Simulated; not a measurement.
# CoCu3C6N6 (P-31m): energies of magnetic orders

Aim: compare the state of CoCu3C6N6 (P-31m) with parallel moments with one other state at the same geometry.

Program: an electronic-structure code. Level of theory: DFT PBE, scalar-relativistic, plane waves, PAW. These are calculated values, not measurements.

**Experimental background.**

Octahedral Co(CN)₆ units are joined through linearly coordinated Cu⁺ into a flexible framework, whose cell at room temperature has a = 6.9085 ± 0.0010 Å, c = 6.7077 ± 0.0016 Å and a volume of 277.25 ± 0.08 Å³ [1]. These values come from synchrotron powder diffraction on a precipitated sample that also contained KCu[Co(CN)₆] [1].

Rietveld refinement with bond-distance restraints gave Cu–N = 1.887 ± 0.010 Å and Co–C = 1.832 ± 0.011 Å, both judged chemically sensible by the source [1]. The Co–C length is nevertheless short beside the 1.9 Å or so usual in hexacyanocobaltates(III), and is a poor test of a calculated bond. Symmetry fixes the nearest Cu···Cu separation at a/2, or 3.4543 ± 0.0005 Å, at the very upper limit of the range considered relevant to cuprophilic interactions [1].

Between 100 and 598 K the mean linear expansion coefficients are +25.4 ± 0.5 MK⁻¹ along a and −43.5 ± 0.8 MK⁻¹ along c, which nearly cancel to leave +7.4 ± 1.1 MK⁻¹ for the volume [1]. The source attributes most of this response to changes in framework geometry [1].

For a static calculation the axes therefore matter more than the volume: the source's estimate for 0 K has a about 0.05 Å shorter and c about 0.09 Å longer than at room temperature, with the volume only about 0.2% smaller [1].

Sources

[1] "Negative thermal expansion and metallophilicity in Cu$_3$[Co(CN)$_6$]" (2017, arXiv:1702.07133)

This is context; the session makes no direct comparison.

## Step 1: The structure to begin with

The structure is trigonal, space group P-31m (No. 162). The conventional cell has a = 7.262 Å, b = 7.262 Å, c = 6.372 Å, α = 90.00°, β = 90.00°, γ = 120.00°. Co (site symmetry -3m) has 6 C at 1.87 Å as nearest neighbours. Around Cu (site symmetry 2/m) lie 2 N at 1.81 Å. C (site symmetry m) has 1 N at 1.17 Å as nearest neighbours. N (site symmetry m) has 1 C at 1.17 Å as nearest neighbours.

Coordinates:

```cif
data_structure
_symmetry_space_group_name_H-M 'P-31m'
_symmetry_Int_Tables_number 162
_cell_length_a 7.2616
_cell_length_b 7.2616
_cell_length_c 6.3721
_cell_angle_alpha 90.000
_cell_angle_beta 90.000
_cell_angle_gamma 120.000
_cell_volume 290.99
loop_
_atom_site_label
_atom_site_type_symbol
_atom_site_symmetry_multiplicity
_atom_site_Wyckoff_symbol
_atom_site_fract_x
_atom_site_fract_y
_atom_site_fract_z
_atom_site_occupancy
Co1 Co 1 a 0.00000 0.00000 0.00000 1
Cu1 Cu 3 g 0.50000 0.00000 0.50000 1
C1 C 6 k 0.20764 0.00000 0.17440 1
N1 N 6 k 0.33037 0.00000 0.29268 1
```

This cell comes from an earlier session at PBE: 18.187 Å³/atom at -0.01 GPa, on a 6×6×6 mesh.

## Step 2: No spin polarisation

The input, input.yaml:

```yaml
crystal:
  lattice:
    - [7.2615578579, 0.0, 0.0]
    - [-3.6307789289, 6.288693576, 0.0]
    - [0.0, 0.0, 6.3721115468]
  atoms:
    - { symbol: Co, position: [0.0, 0.0, 0.0] }
    - { symbol: Cu, position: [0.5, 0.0, 0.5] }
    - { symbol: Cu, position: [0.0, 0.5, 0.5] }
    - { symbol: Cu, position: [0.5, 0.5, 0.5] }
    - { symbol: C, position: [0.2076416741, 0.0, 0.1744003666] }
    - { symbol: C, position: [0.0, 0.2076416741, 0.1744003666] }
    - { symbol: C, position: [0.7923583259, 0.7923583259, 0.1744003666] }
    - { symbol: C, position: [0.0, 0.7923583259, 0.8255996334] }
    - { symbol: C, position: [0.7923583259, 0.0, 0.8255996334] }
    - { symbol: C, position: [0.2076416741, 0.2076416741, 0.8255996334] }
    - { symbol: "N", position: [0.3303654782, 0.0, 0.2926781599] }
    - { symbol: "N", position: [0.0, 0.3303654782, 0.2926781599] }
    - { symbol: "N", position: [0.6696345218, 0.6696345218, 0.2926781599] }
    - { symbol: "N", position: [0.0, 0.6696345218, 0.7073218401] }
    - { symbol: "N", position: [0.6696345218, 0.0, 0.7073218401] }
    - { symbol: "N", position: [0.3303654782, 0.3303654782, 0.7073218401] }
basis:
  ecutwfc: 420
  ecutrho_ratio: 4
kpoints:
  mp_grid: { grid: [6, 6, 6] }
hamiltonian:
  xc: pbe
scf:
  occupations: { method: gaussian, width: 0.05 }
output:
  forces: true
  stress: true
  eigenvalues: true
```

Run with:

```console
dft run input.yaml --threads 4 --pin off --max-ram 10240MiB --backend cpu --events-out ev --progress --plain --runs-dir out
```

What it wrote, cut to the lines that bear on the results:

```text
Warning: RAYON_NUM_THREADS=4 ignored (pool sized by the plan → 4); use --threads N
[...]
Pseudopotentials: kind: paw
Pseudopotential: Co, paw, valence charge 17, recommended cutoff 420 eV (normal), Co.paw
Pseudopotential: Cu, paw, valence charge 19, recommended cutoff 420 eV (normal), Cu.paw
Pseudopotential: C, paw, valence charge 4, recommended cutoff 420 eV (normal), C.paw
Pseudopotential: N, paw, valence charge 5, recommended cutoff 420 eV (normal), N.paw
Functional definition: PBE
[...]
Crystal: 16 atoms, lattice volume = 290.987 Å³
Basis set: ecut = 420 eV, 5685 PW (Γ), exchange–correlation on 100×100×90 points (8 copies of the dense FFT grid, shifted against one another)
Bands: 80, of which v1, the nominal top of the filled ones, is band 64 counted from 1 (63 counted from 0)
Symmetry: 12 space group operations
Space group: P-31m (ITA 162), of the structure as read, at distance tolerance 6.6e-5 Å
k-points: 34 of 216
[...]
SCF iter   1: F=—  HF=-28806.639385 eV  |F-HF|=—  |Δ(HF+E_count)|=         —  Δρ=1.02e-2  dr2=2.37e-1  ethr=1.77e-3  ⟨swp⟩=6.1  Hψ=11088  notcnv=0  defer=13
[...]
SCF iter  13: F=-28806.619998 eV  HF=-28806.619998 eV  |F-HF|=2.35e-8  |Δ(HF+E_count)|=   2.05e-8  Δρ=3.49e-6  dr2=2.57e-8  ethr=7.81e-11  ⟨swp⟩=3.0  Hψ=7962  notcnv=0
[...]
SCF converged after 13 iterations
Free energy (F): -28806.619998 eV
[...]
E sigma→0 (E₀):  -28806.619998 eV
Fermi energy:    2.977638 eV
[...]
--- Forces (eV/Å), atoms counted from 1 ---
  atom   1  Co    -0.00000000    -0.00000000     0.00000000
  atom   2  Cu     0.00000000    -0.00000000     0.00000000
  atom   3  Cu     0.00000000     0.00000000     0.00000000
  atom   4  Cu     0.00000000    -0.00000000     0.00000000
  atom   5  C      0.00221411    -0.00000000     0.00233901
  atom   6  C     -0.00110706     0.00191748     0.00233901
  atom   7  C     -0.00110706    -0.00191748     0.00233901
  atom   8  C      0.00110706    -0.00191748    -0.00233901
[...]
--- Stress (GPa, compression-positive) ---
        0.006363      -0.000000      -0.000000
       -0.000000       0.006363       0.000000
        0.000000       0.000000      -0.033046
  P = ⅓ Tr σ = -0.0068 GPa (-0.068 kbar)
--- Band table (eV; the first three rows and the last of 34) ---
[...]
```

It took 21 s on 4 threads of Arm Neoverse V1, shared host; peak memory 1.2 GiB.

Result: volume 18.187 Å³/atom, pressure -0.01 GPa, mesh gap 2.74 eV.

## Step 3: The orders side by side

| order | above the lowest (meV/atom) | largest moment (μB) | pressure (GPa) | gap on the mesh (eV) | order kept |
| --- | --- | --- | --- | --- | --- |
| ferromagnetic | 0.0 | 0.00 | 0.0 | 2.74 | no |
| no spin polarisation | 0.0 | 0.00 | 0.0 | 2.74 | yes |

The first row is the run of the earlier session that started with parallel moments (-1800.4137 eV/atom).

The work goes on in this order: no spin polarisation, the lowest.

## Step 4: Seeking zero pressure in the chosen order

input.yaml, as its differences from that of step 2:

```diff
@@ -26,3 +26,3 @@
 kpoints:
-  mp_grid: { grid: [6, 6, 6] }
+  mp_grid: { grid: [4, 4, 4] }
 hamiltonian:
@@ -35 +35,5 @@
   eigenvalues: true
+relax:
+  f_tol: 0.01
+  max_steps: 30
+  cell: { stress_tol: 0.05 }
```

Run with:

```console
dft run input.yaml --threads 4 --pin off --max-ram 10240MiB --backend cpu --events-out ev --progress --plain --runs-dir out
```

What it wrote:

```text
Warning: RAYON_NUM_THREADS=4 ignored (pool sized by the plan → 4); use --threads N
Engine: dft, aarch64-unknown-linux-gnu
Pseudopotentials: kind: paw
Pseudopotential: Co, paw, valence charge 17, recommended cutoff 420 eV (normal), Co.paw
Pseudopotential: Cu, paw, valence charge 19, recommended cutoff 420 eV (normal), Cu.paw
Pseudopotential: C, paw, valence charge 4, recommended cutoff 420 eV (normal), C.paw
Pseudopotential: N, paw, valence charge 5, recommended cutoff 420 eV (normal), N.paw
Functional definition: PBE
  parameter kappa = 0.804
  parameter beta = 0.06672455060314922
  exchange = pbe_x(kappa = kappa, mu = beta*pi^2/3)
  correlation = pbe_c(beta = beta)
Crystal: 16 atoms, lattice volume = 290.987 Å³
Basis set: ecut = 420 eV, 5685 PW (Γ), exchange–correlation on 100×100×90 points (8 copies of the dense FFT grid, shifted against one another)
Bands: 80, of which v1, the nominal top of the filled ones, is band 64 counted from 1 (63 counted from 0)
Symmetry: 12 space group operations
Space group: P-31m (ITA 162), of the structure as read, at distance tolerance 6.6e-5 Å
k-points: 13 of 64
Non-local potential: Co, projectors of the file, l = 0: 3, l = 1: 2, l = 2: 3, l = 3: 1
Non-local potential: Cu, projectors of the file, l = 0: 3, l = 1: 2, l = 2: 3, l = 3: 1
Non-local potential: C, projectors of the file, l = 0: 2, l = 1: 2, l = 2: 1
Non-local potential: N, projectors of the file, l = 0: 2, l = 1: 2, l = 2: 1
PAW form: soft (Blöchl's): semilocal exchange-correlation on the pseudo side does not see the compensation charge
PAW one-centre angular grid: Co, 590 points (default); XC on 64 Gauss nodes
PAW one-centre angular grid: Cu, 590 points (default); XC on 64 Gauss nodes
PAW one-centre angular grid: C, 110 points (default); XC on 64 Gauss nodes
PAW one-centre angular grid: N, 110 points (default); XC on 64 Gauss nodes
Initial density: superposition of atomic densities (neutral atoms: chi_scale 0, normalization atom), corrected by the library's trained network
Initial wavefunctions: pseudopotential atomic-orbital guess
Functional: x = pbe(κ = 0.804, μ = 0.2195149727645171), c = pbe(β = 0.06672455060314922)
SCF iter   1: F=—  HF=-28806.638908 eV  |F-HF|=—  |Δ(HF+E_count)|=         —  Δρ=1.02e-2  dr2=2.38e-1  ethr=1.77e-3  ⟨swp⟩=6.2  Hψ=4283  notcnv=0  defer=2
preconditioner: auto → Resta (q_TF=auto, 2.379 Å⁻¹)  ε∞=5.6  [insulator: Δε(μ)=2.929 eV  Ē_g=9.896 eV  σ=0.050 eV  W_gap=1.00  n_scr=70 (ndim 8)  ℏωp=21.3 eV  f_vac=0.295  D(μ)=0.00/eV (n_scr^D=0)  ε∞_Penn≈5.6]
SCF iter   2: F=—  HF=-28806.667218 eV  |F-HF|=—  |Δ(HF+E_count)|=   2.83e-2  Δρ=1.38e-2  dr2=3.36e-1  ethr=1.86e-4  ⟨swp⟩=2.2  Hψ=1942  notcnv=0  defer=124
SCF iter   3: F=—  HF=-28806.617413 eV  |F-HF|=—  |Δ(HF+E_count)|=   4.98e-2  Δρ=2.13e-3  dr2=6.98e-3  ethr=1.86e-4  ⟨swp⟩=2.0  Hψ=1418  notcnv=0  defer=124
SCF iter   4: F=—  HF=-28806.619062 eV  |F-HF|=—  |Δ(HF+E_count)|=   1.65e-3  Δρ=1.79e-3  dr2=8.71e-3  ethr=5.45e-6  ⟨swp⟩=2.0  Hψ=1753  notcnv=0  defer=124
SCF iter   5: F=—  HF=-28806.619677 eV  |F-HF|=—  |Δ(HF+E_count)|=   6.15e-4  Δρ=7.76e-4  dr2=1.23e-3  ethr=5.45e-6  ⟨swp⟩=2.0  Hψ=1474  notcnv=0  defer=124
SCF iter   6: F=—  HF=-28806.619925 eV  |F-HF|=—  |Δ(HF+E_count)|=   2.48e-4  Δρ=2.62e-4  dr2=2.20e-4  ethr=9.59e-7  ⟨swp⟩=2.6  Hψ=1808  notcnv=0  defer=124
SCF iter   7: F=—  HF=-28806.619905 eV  |F-HF|=—  |Δ(HF+E_count)|=   1.95e-5  Δρ=1.48e-4  dr2=8.78e-5  ethr=1.72e-7  ⟨swp⟩=2.0  Hψ=1339  notcnv=0  defer=124
SCF iter   8: F=—  HF=-28806.619841 eV  |F-HF|=—  |Δ(HF+E_count)|=   6.42e-5  Δρ=7.81e-5  dr2=1.95e-5  ethr=6.86e-8  ⟨swp⟩=2.0  Hψ=1380  notcnv=0  defer=124
SCF iter   9: F=—  HF=-28806.619840 eV  |F-HF|=—  |Δ(HF+E_count)|=   1.20e-6  Δρ=1.95e-5  dr2=1.26e-6  ethr=1.52e-8  ⟨swp⟩=2.0  Hψ=1528  notcnv=0  defer=124
SCF iter  10: F=—  HF=-28806.619840 eV  |F-HF|=—  |Δ(HF+E_count)|=   7.08e-8  Δρ=1.19e-5  dr2=3.64e-7  ethr=9.86e-10  ⟨swp⟩=2.0  Hψ=1341  notcnv=0  defer=124
SCF iter  11: F=—  HF=-28806.619840 eV  |F-HF|=—  |Δ(HF+E_count)|=   1.52e-8  Δρ=8.13e-6  dr2=1.40e-7  ethr=2.84e-10  ⟨swp⟩=2.0  Hψ=1408  notcnv=0  defer=124
SCF iter  12: F=—  HF=-28806.619840 eV  |F-HF|=—  |Δ(HF+E_count)|=   7.25e-9  Δρ=8.72e-6  dr2=1.46e-7  ethr=7.81e-11  ⟨swp⟩=9.5  Hψ=4521  notcnv=0
SCF iter  13: F=-28806.619840 eV  HF=-28806.619840 eV  |F-HF|=2.55e-8  |Δ(HF+E_count)|=   1.68e-8  Δρ=3.67e-6  dr2=2.78e-8  ethr=7.81e-11  ⟨swp⟩=2.2  Hψ=2875  notcnv=0
SCF 1 converged in 13 iterations: F = -28806.619840 eV  dr2 = 2.78e-8
relax step   1: F+E_penalty+E_count = -28806.61983968 eV  Δ(F+E_penalty+E_count) = +0.000e0 eV  max|allowed force component| = 2.351e-3 eV/Å  Δτ_max = 0.0000 Å  P = -0.007 GPa  Ω = 290.987 Å³  (13 SCF iters, dr2 threshold 1.00e-7 eV, accepted)
Initial density: handed on by an earlier stage of this run
Initial wavefunctions: pseudopotential atomic-orbital guess (no wavefunctions were taken with the density)
iter 1 solved again at ethr=1.33e-7 eV; its pass at ethr=3.10e-3 eV (dr2=1.70e-4 eV) is discarded
SCF iter   1: F=—  HF=-28806.619899 eV  |F-HF|=—  |Δ(HF+E_count)|=         —  Δρ=3.28e-6  dr2=1.87e-8  ethr=1.33e-7  ⟨swp⟩=3.8  Hψ=7108  notcnv=0
eigensolver tolerance schedule: the retry pair's looser diagonalisation over-reported the residual by 9082.36 of it (diagonalisation noise at 0.64 of the residual, at the tolerance the schedule requests for it); recorded, not acted on — ethr = c·dr2/N_el stays at c = 1.0e-1
preconditioner: auto → Resta (q_TF=auto, 2.379 Å⁻¹)  ε∞=5.7  [insulator: Δε(μ)=2.738 eV  Ē_g=9.834 eV  σ=0.050 eV  W_gap=1.00  n_scr=70 (ndim 8)  ℏωp=21.3 eV  f_vac=0.295  D(μ)=0.00/eV (n_scr^D=0)  ε∞_Penn≈5.7]
SCF iter   2: F=—  HF=-28806.619840 eV  |F-HF|=—  |Δ(HF+E_count)|=   5.89e-5  Δρ=4.46e-6  dr2=3.81e-8  ethr=1.46e-11  ⟨swp⟩=3.2  Hψ=2423  notcnv=0
SCF iter   3: F=—  HF=-28806.619840 eV  |F-HF|=—  |Δ(HF+E_count)|=   4.53e-9  Δρ=1.25e-6  dr2=3.96e-9  ethr=1.46e-11  ⟨swp⟩=2.0  Hψ=1833  notcnv=0
SCF iter   4: F=—  HF=-28806.619840 eV  |F-HF|=—  |Δ(HF+E_count)|=  2.47e-10  Δρ=6.00e-7  dr2=8.71e-10  ethr=3.09e-12  ⟨swp⟩=1.8  Hψ=1066  notcnv=0
SCF iter   5: F=—  HF=-28806.619840 eV  |F-HF|=—  |Δ(HF+E_count)|=  1.16e-10  Δρ=2.66e-7  dr2=2.00e-10  ethr=1.00e-12  ⟨swp⟩=2.0  Hψ=1353  notcnv=0
SCF iter   6: F=-28806.619840 eV  HF=-28806.619840 eV  |F-HF|=1.13e-10  |Δ(HF+E_count)|=  5.09e-11  Δρ=2.25e-7  dr2=1.29e-10  ethr=1.00e-12  ⟨swp⟩=4.2  Hψ=3141  notcnv=0
SCF 2 converged in 6 iterations: F = -28806.619840 eV  dr2 = 1.29e-10
relax step   2: F+E_penalty+E_count = -28806.61983970 eV  Δ(F+E_penalty+E_count) = -2.233e-8 eV  max|allowed force component| = 2.378e-3 eV/Å  Δτ_max = 0.0000 Å  P = -0.007 GPa  Ω = 290.987 Å³  stress off target by 3.29e-2 GPa  SCF on the basis re-selected at this cell (its energy is not comparable with the rows above)  (6 SCF iters)
basis re-selected at this cell: Δ(F+E_penalty+E_count) = -2.233e-8 eV, ΔP = -0.000 GPa vs the last step (what re-selecting the basis moved, of the pressure what is left beyond the Pulay correction that the steps carried, after the strain that the cell walked since its last selection, with what the two solves' SCF thresholds leave and, on support functions, any second-order correction that the steps lacked; it is no measure of the basis error at this ecutwfc). This SCF's stress stands 3.29e-2 GPa from its target on what of the cell is left free (relax.cell.stress_tol is 5.00e-2 GPa) and its largest allowed force component is 2.38e-3 eV/Å (relax.f_tol is 1.00e-2 eV/Å): within both
SCF converged after 6 iterations
Free energy (F): -28806.619840 eV
Harris-Foulkes:  -28806.619840 eV  (|F-HF|=1.13e-10)
Internal energy: -28806.619840 eV  (E = F + TS)
E sigma→0 (E₀):  -28806.619840 eV
Fermi energy:    2.977671 eV
--- Per-component energies (eV) ---
  E_band       = -2707.952422
  E_kinetic    = 2640.889064
  E_local      = -28883.707658  (includes V_loc(G=0)·N_el)
  E_nonlocal   = 2076.848467
  E_hartree    = 12399.372336
  E_xc         = -1053.321189
  E_vxc        = -1334.570436  (∫ρ·V_xc dr)
  E_paw        = -7867.216207  (= ΣΔE_a)
  E_vpaw       = -2006.159449  (= ΣTr[D̂ρ^β])
  E_aug_tail   = 0.001592  (compensation charges beyond the density's cutoff)
  E_ewald      = -8119.486245
  E_smearing   = -0.000000  (= −TS)
  E_closure    = 0.000000  (closes the sum)
  Σ components = -28806.619840   (vs F -28806.619840, Δ=0.00e0)
--- Forces (eV/Å), atoms counted from 1 ---
  atom   1  Co    -0.00000000    -0.00000000     0.00000000
  atom   2  Cu    -0.00000000    -0.00000000    -0.00000000
  atom   3  Cu     0.00000000     0.00000000    -0.00000000
  atom   4  Cu     0.00000000     0.00000000     0.00000000
  atom   5  C      0.00213827    -0.00000000     0.00237818
  atom   6  C     -0.00106913     0.00185179     0.00237818
  atom   7  C     -0.00106913    -0.00185179     0.00237818
  atom   8  C      0.00106913    -0.00185179    -0.00237818
  atom   9  C     -0.00213827     0.00000000    -0.00237818
  atom  10  C      0.00106913     0.00185179    -0.00237818
  atom  11  N     -0.00017739     0.00000000    -0.00156191
  atom  12  N      0.00008870    -0.00015363    -0.00156191
  atom  13  N      0.00008870     0.00015363    -0.00156191
  atom  14  N     -0.00008870     0.00015363     0.00156191
  atom  15  N      0.00017739    -0.00000000     0.00156191
  atom  16  N     -0.00008870    -0.00015363     0.00156191
  max |Σ_I F_I| component: 4.55e-18 eV/Å
--- Stress (GPa, compression-positive) ---
        0.006119      -0.000000      -0.000000
       -0.000000       0.006119       0.000000
       -0.000000       0.000000      -0.032930
  P = ⅓ Tr σ = -0.0069 GPa (-0.069 kbar)
--- Band table (eV; the first three rows and the last of 13) ---
  k-point 0: bands = ["-109.1453", "-109.1453", "-109.1453", "-94.0711", "-66.7753", "-66.7753", "-66.7752", "-66.4560", "-66.4555", "-66.4555", "-66.3928", "-66.3928", "-66.3928", "-57.3398", "-57.2949", "-57.2949", "-15.9478", "-15.7392", "-15.7358", "-15.7358", "-15.7320", "-15.7320", "-7.6860", "-6.2120", "-6.2120", "-5.2769", "-5.2719", "-5.2171", "-5.2171", "-3.8727", "-3.8727", "-3.2183", "-2.9721", "-2.9721", "-2.9259", "-2.9228", "-2.9228", "-2.0467", "-1.9815", "-1.9815", "-1.8767", "-1.8577", "-1.8577", "-1.1028", "-1.0539", "-1.0539", "-0.4989", "-0.3999", "-0.3999", "0.4352", "0.8869", "0.8869", "0.9547", "0.9547", "0.9688", "1.0163", "1.0813", "1.0941", "1.0941", "1.1537", "1.1653", "1.1653", "1.5676", "1.5676", "4.5586", "4.5586", "4.8680", "5.7580", "6.0522", "6.0522", "6.1697", "6.3550", "6.3550", "6.3985", "6.3985", "6.7164", "8.2869", "8.2869", "8.3596", "8.5527"]
[... 3 lines left out ...]
--- Relaxed structure (1 steps of the walk, 1 accepted, 1 SCFs on fresh bases) ---
  F+E_penalty+E_count = -28806.61983970 eV   max|allowed force component| = 2.378e-3 eV/Å   (the final SCF, on the basis selected at the relaxed cell)
  cell:  # Å, volume = 290.9870 Å³
    - [7.261557857904671, -2.8867417011577567e-11, 0.0]
    - [-3.630778928927335, 6.288693576010389, 0.0]
    - [0.0, 0.0, 6.3721115468]
  atoms:
    - { symbol: Co, position: [0.0, 0.0, 0.0] }
    - { symbol: Cu, position: [0.49999999999999994, 0.0, 0.4999999999999999] }
    - { symbol: Cu, position: [2.7755575615628914e-17, 0.5, 0.4999999999999999] }
    - { symbol: Cu, position: [0.5, 0.5, 0.4999999999999999] }
    - { symbol: C, position: [0.2076416741, 0.0, 0.17440036659999994] }
    - { symbol: C, position: [1.3877787807814457e-17, 0.20764167410000003, 0.17440036659999994] }
    - { symbol: C, position: [0.7923583259, 0.7923583259000001, 0.17440036659999994] }
    - { symbol: C, position: [5.551115123125783e-17, 0.7923583259, 0.8255996333999998] }
    - { symbol: C, position: [0.7923583258999998, -8.077935669463161e-28, 0.8255996333999998] }
    - { symbol: C, position: [0.2076416741, 0.2076416741, 0.8255996333999998] }
    - { symbol: N, position: [0.3303654782, -2.0194839173657902e-28, 0.29267815989999996] }
    - { symbol: N, position: [0.0, 0.3303654782, 0.29267815989999996] }
    - { symbol: N, position: [0.6696345218, 0.6696345218, 0.29267815989999996] }
    - { symbol: N, position: [0.0, 0.6696345218, 0.7073218400999999] }
    - { symbol: N, position: [0.6696345218, 0.0, 0.7073218400999999] }
    - { symbol: N, position: [0.3303654782, 0.33036547819999995, 0.7073218400999999] }
```

It took 16 s on 4 threads of Arm Neoverse V1, shared host; peak memory 0.97 GiB.

How the relaxation went:

| step | energy from step 1 (meV/atom) | largest force component (eV/Å) | pressure (GPa) | volume (Å³/atom) |
| --- | --- | --- | --- | --- |
| 1 | 0.0 | 0.002 | -0.01 | 18.187 |
| 2 | 0.0 | 0.002 | -0.01 | 18.187 |

Step 1 is the start. Step 2 repeats the geometry before it on a plane-wave basis chosen anew for the final cell, which leaves the energy as it was. The run keeps the 12 symmetry operations that it found, so it can't reach a distortion that breaks them.

In short: volume 18.187 Å³/atom, pressure -0.01 GPa, gap on the mesh 2.74 eV.

## Step 5: What came out

| quantity | value |
| --- | --- |
| orders tried | 2 |
| lowest | no spin polarisation |
| largest moment there | 0.00 μB |
| volume in the chosen order | 18.19 Å³/atom at -0.01 GPa |

What this shows: Of the orders that kept their pattern, the lowest is: no spin polarisation. Where the order wasn't kept, moments died or turned during the run, so that row belongs to another state than the one started. Only these orders were tried, at zero temperature; the one found in experiment may not be among them. The starting moments of the first run died out; other starts can end magnetic.
